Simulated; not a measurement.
# C3H9Cl2NOZr: single points with varied inputs, part 2 of 2

Gaussian basis; the settings change from run to run.

### 7 HSE06/def2-TZVP

Options: a grid of angular degree 47, finite nuclei.

File in.yaml:

```yaml
crystal:
  periodic: [false, false, false]
  atoms:
    - {symbol: C, position_ang: [1.816751, 0.085504, -1.252253]}
    - {symbol: C, position_ang: [1.262677, -0.102002, 0.151269]}
    - {symbol: N, position_ang: [-0.170615, -0.301900, 0.194103]}
    - {symbol: C, position_ang: [-0.642626, -1.555938, -0.355028]}
    - {symbol: Zr, position_ang: [-1.642959, 0.827806, 0.910349]}
    - {symbol: O, position_ang: [-0.823221, 2.406173, 1.585651]}
    - {symbol: Cl, position_ang: [-3.137567, 1.269818, -0.879836]}
    - {symbol: Cl, position_ang: [-2.744624, -0.420621, 2.602700]}
    - {symbol: H, position_ang: [1.654073, -0.796323, -1.874910]}
    - {symbol: H, position_ang: [2.893492, 0.265059, -1.210491]}
    - {symbol: H, position_ang: [1.344370, 0.939777, -1.742120]}
    - {symbol: H, position_ang: [1.759381, -0.956785, 0.633188]}
    - {symbol: H, position_ang: [1.499806, 0.778635, 0.754691]}
    - {symbol: H, position_ang: [-1.728751, -1.654839, -0.222537]}
    - {symbol: H, position_ang: [-0.451562, -1.640296, -1.430273]}
    - {symbol: H, position_ang: [-0.182720, -2.411211, 0.156130]}
    - {symbol: H, position_ang: [-0.705894, 3.267141, 1.979367]}
basis:
  gaussian: {orbitals: def2-TZVP, final_grid: {core_spheres: 20, valence_spheres: 16, degree: 47}, nuclear_model: gaussian}
hamiltonian: {xc: {name: HSE06}}
```

Run with:

```sh
> dft run in.yaml --threads 4 --pin off --events-out ev --progress --plain --max-ram 46080MiB --backend cuda --devices 0, --max-vram 37GiB
```

Output:

```text
Functional definition: HSE06
  name "HSE06"
  cite "Heyd, Scuseria & Ernzerhof, J. Chem. Phys. 118, 8207 (2003) doi:10.1063/1.1564060"
  cite "Krukau, Vydrov, Izmaylov & Scuseria, J. Chem. Phys. 125, 224106 (2006) doi:10.1063/1.2404663"
  cite "Heyd & Scuseria, J. Chem. Phys. 120, 7274 (2004) doi:10.1063/1.1668634"
  cite "Ernzerhof & Perdew, J. Chem. Phys. 109, 3313 (1998) doi:10.1063/1.476928"
  cite "Perdew, Burke & Ernzerhof, Phys. Rev. Lett. 77, 3865 (1996) doi:10.1103/PhysRevLett.77.3865"
  parent pbe
  parameter a = 0.25
  parameter omega = 0.11/bohr
  # The whole range is PBE's own exchange, as in plane waves. The composition of these papers is wPBEh.
  exchange = pbe_x - a*pbe_x_sr(omega) + a*exact_x_sr(omega)
  correlation = pbe_c
2177 factors; their error is unknown
148 factors; integrals over basis functions are off by at most 5.6e-7 eV
mean field evaluation 1: about -33095.5825 eV, gradient 9.6e1 eV
mean field evaluation 2: about -32991.0805 eV, gradient 2.4e2 eV
mean field evaluation 4: about -33113.4055 eV, gradient 1.8e1 eV
mean field evaluation 8: about -33114.1773 eV, gradient 2.8e-1 eV
mean field evaluation 16: about -33114.2662 eV, gradient 3.7e-4 eV
mean field -33114.26618552 eV, -1216.9268366622 hartree, gradient 4.5e-5 eV, S^2 0.000000; 0 other end points of the search recorded, 0 dependent functions left out
reference -33114.26626084 eV, -1216.9268394299 hartree; 44, 44 occupied and 279, 279 virtual orbitals, 2177 factors
Total energy: -33114.26626084 eV, -1216.9268394299 hartree
```

It took 4.3 s on 1 × H100 (card shared with other runs) with 4 threads of AMD EPYC 7R13, shared host.

### 8 r2SCAN50/def2-TZVPP

Options: D3(BJ) with three-body dispersion, high accuracy.

in.yaml: that of step 7 with these lines changed.

```diff
@@ -21,3 +21,5 @@
 basis:
-  gaussian: {orbitals: def2-TZVP, final_grid: {core_spheres: 20, valence_spheres: 16, degree: 47}, nuclear_model: gaussian}
-hamiltonian: {xc: {name: HSE06}}
+  gaussian: {orbitals: def2-TZVPP}
+hamiltonian: {xc: {name: r2SCAN50}, dispersion: d3bjatm}
+accuracy: high
+output: {forces: true}
```

The command is unchanged.

Output:

```text
Functional definition: r2SCAN50
  name "r2SCAN50"
  cite "Bursch, Neugebauer, Ehlert & Grimme, J. Chem. Phys. 156, 134105 (2022) doi:10.1063/5.0086040"
  cite "Furness, Kaplan, Ning, Perdew & Sun, J. Phys. Chem. Lett. 11, 8208 (2020) doi:10.1021/acs.jpclett.0c02405"
  cite "Furness, Kaplan, Ning, Perdew & Sun, J. Phys. Chem. Lett. 11, 9248 (2020) doi:10.1021/acs.jpclett.0c03077"
  parent r2scan
  parameter a = 0.5
  parameter k0 = 0.174
  parameter k1 = 0.065
  parameter a1 = 4.9479
  exchange = (1 - a)*r2scan_x(k0 = k0, k1 = k1, a1 = a1) + a*exact_x
  correlation = r2scan_c
7417 factors; integrals over basis functions are off by at most 1.6e-7 eV
mean field evaluation 1: about -33111.1348 eV, gradient 7.7e1 eV
mean field evaluation 2: about -33094.3232 eV, gradient 1.2e2 eV
mean field evaluation 4: about -33122.9039 eV, gradient 4.8e0 eV
mean field evaluation 8: about -33123.1511 eV, gradient 1.0e0 eV
mean field evaluation 16: about -33123.1538 eV, gradient 5.1e-4 eV
mean field -33123.15381638 eV, -1217.2534510721 hartree, gradient 5.0e-8 eV, S^2 0.000000; 0 other end points of the search recorded, 0 dependent functions left out
the calculation of the forces begins
reference -33123.15381763 eV, -1217.2534511177 hartree; 44, 44 occupied and 377, 377 virtual orbitals, 7417 factors
Total energy: -33123.36136447 eV, -1217.2610783237 hartree
Atom 0 at     1.816751     0.085504    -1.252253 Å, force     0.017797     0.005886    -0.059312 eV/Å
Atom 1 at     1.262677    -0.102002     0.151269 Å, force     0.002474    -0.037485     0.082682 eV/Å
Atom 2 at    -0.170615    -0.301900     0.194103 Å, force    -0.063768     0.017852    -0.000607 eV/Å
Atom 3 at    -0.642626    -1.555938    -0.355028 Å, force     0.034105    -0.029385    -0.020057 eV/Å
Atom 4 at    -1.642959     0.827806     0.910349 Å, force     0.398635     0.035160    -0.024412 eV/Å
Atom 5 at    -0.823221     2.406173     1.585651 Å, force    -0.093841     0.297808     0.145796 eV/Å
Atom 6 at    -3.137567     1.269818    -0.879836 Å, force     0.052603    -0.009985     0.078505 eV/Å
Atom 7 at    -2.744624    -0.420621     2.602700 Å, force     0.037406     0.059648    -0.066525 eV/Å
Atom 8 at     1.654073    -0.796323    -1.874910 Å, force     0.039126     0.262113     0.201775 eV/Å
Atom 9 at     2.893492     0.265059    -1.210491 Å, force    -0.329714    -0.055097    -0.006188 eV/Å
Atom 10 at     1.344370     0.939777    -1.742120 Å, force     0.134777    -0.258056     0.156018 eV/Å
Atom 11 at     1.759381    -0.956785     0.633188 Å, force    -0.161723     0.264641    -0.158056 eV/Å
Atom 12 at     1.499806     0.778635     0.754691 Å, force    -0.076290    -0.265274    -0.193259 eV/Å
Atom 13 at    -1.728751    -1.654839    -0.222537 Å, force     0.299753     0.040261    -0.028894 eV/Å
Atom 14 at    -0.451562    -1.640296    -1.430273 Å, force    -0.055865     0.039091     0.342610 eV/Å
Atom 15 at    -0.182720    -2.411211     0.156130 Å, force    -0.141525     0.277651    -0.156180 eV/Å
Atom 16 at    -0.705894     3.267141     1.979367 Å, force    -0.093951    -0.644830    -0.293895 eV/Å
Dipole moment:     0.749186     0.152116    -0.029221 e Å
```

It took 15 s on 1 × H100 (card shared with other runs) with 4 threads of AMD EPYC 7R13, shared host; peak host memory 1.9 GiB.

Largest force 0.715 eV/Å, dipole 3.67 D.

### 9 PBE0-DH/def2-SVP

in.yaml: that of step 8 with these lines changed.

```diff
@@ -21,5 +21,3 @@
 basis:
-  gaussian: {orbitals: def2-TZVPP}
-hamiltonian: {xc: {name: r2SCAN50}, dispersion: d3bjatm}
-accuracy: high
-output: {forces: true}
+  gaussian: {orbitals: def2-SVP}
+hamiltonian: {xc: {name: PBE0-DH}}
```

Run with:

```sh
> dft run in.yaml --threads 4 --pin off --events-out ev --progress --plain --max-ram 46080MiB --backend cpu
```

Output:

```text
Functional definition: PBE0-DH
  name "PBE0-DH"
  cite "Brémond & Adamo, J. Chem. Phys. 135, 024106 (2011) doi:10.1063/1.3604569"
  cite "Perdew, Burke & Ernzerhof, Phys. Rev. Lett. 77, 3865 (1996) doi:10.1103/PhysRevLett.77.3865"
  parameter a = 1/2
  parameter c = 1/8
  exchange = (1 - a)*pbe_x + a*exact_x
  correlation = (1 - c)*pbe_c + c*(mp2_os + mp2_ss)
1823 factors; integrals over basis functions are off by at most 1.5e-3 eV
mean field evaluation 1: about -33080.4333 eV, gradient 6.6e1 eV
mean field evaluation 2: about -33081.0978 eV, gradient 6.6e1 eV
mean field evaluation 4: about -33090.0075 eV, gradient 1.3e1 eV
mean field evaluation 8: about -33090.4603 eV, gradient 1.4e0 eV
mean field evaluation 16: about -33090.4649 eV, gradient 6.2e-4 eV
mean field -33090.46490286 eV, -1216.0521556574 hartree, gradient 5.3e-6 eV, S^2 0.000000; 0 other end points of the search recorded, 0 dependent functions left out
15 core orbitals not correlated: weight in the atoms' cores, before any rotation towards them, 1.000 or more for the frozen orbitals, at most 0.000 for the correlated occupied ones
reference -33090.46494870 eV, -1216.0521573420 hartree; 29, 29 occupied and 138, 138 virtual orbitals, 1823 factors
second order -44.32807192 eV of doubles, -0.00000000 eV of singles
Total energy: -33096.00595769 eV, -1216.2557856665 hartree
```

Wall time 7.5 s (4 threads of AMD EPYC 7R13, shared host).

### 10 All runs side by side

```
               level  charge  multiplicity  geometry  functions  energy (eV)     time
 wB97X-V/def2-mTZVPP       0             1    shaken        237   -33172.601     23 s
  B3LYP5/def2-mTZVPP       0             1   relaxed        237   -33123.348     29 s
r2SCANh/ANO-RCC-VTZP       0             1   relaxed        412  -129842.648  1.8 min
  SPW92/x2c-TZVPPall       0             1    shaken        444  -129580.819      6 s
       PBE/def2-TZVP       0             1   relaxed        323   -33113.713    9.5 s
     HSE06/def2-TZVP       0             1   relaxed        323   -33114.266    4.3 s
 r2SCAN50/def2-TZVPP       0             1   relaxed        421   -33123.361     15 s
    PBE0-DH/def2-SVP       0             1   relaxed        182   -33096.006    7.5 s
```

### 11 Results

The summary covers parts 1 to 2.

```
                                         quantity                          value
                                             runs                              8
                                         quickest         HSE06/def2-TZVP, 4.3 s
                                          slowest  r2SCANh/ANO-RCC-VTZP, 1.8 min
spread of total energies, same state and geometry                     96746.6 eV
                  dipole, same state and geometry                 3.67 to 3.87 D
```

In words: r2SCANh/ANO-RCC-VTZP took 24 times as long as HSE06/def2-TZVP. The jobs differ in tasks and options as well as level. The totals spread over 96747 eV; they can't be compared across methods or bases. Some of these runs are scalar-relativistic and others not, which shifts the totals of all-electron atoms past neon by eV; core potentials, where a basis has them, take the core out of the total altogether. At the PBE0-D4/def2-TZVP geometry and in the same state, runs without warnings or point charges leave forces up to 0.71 eV/Å (r2SCAN50/def2-TZVPP), against 78.2 eV/Å where the atoms were moved. At that geometry and state the dipole changes by 5 % between the lowest and highest value.
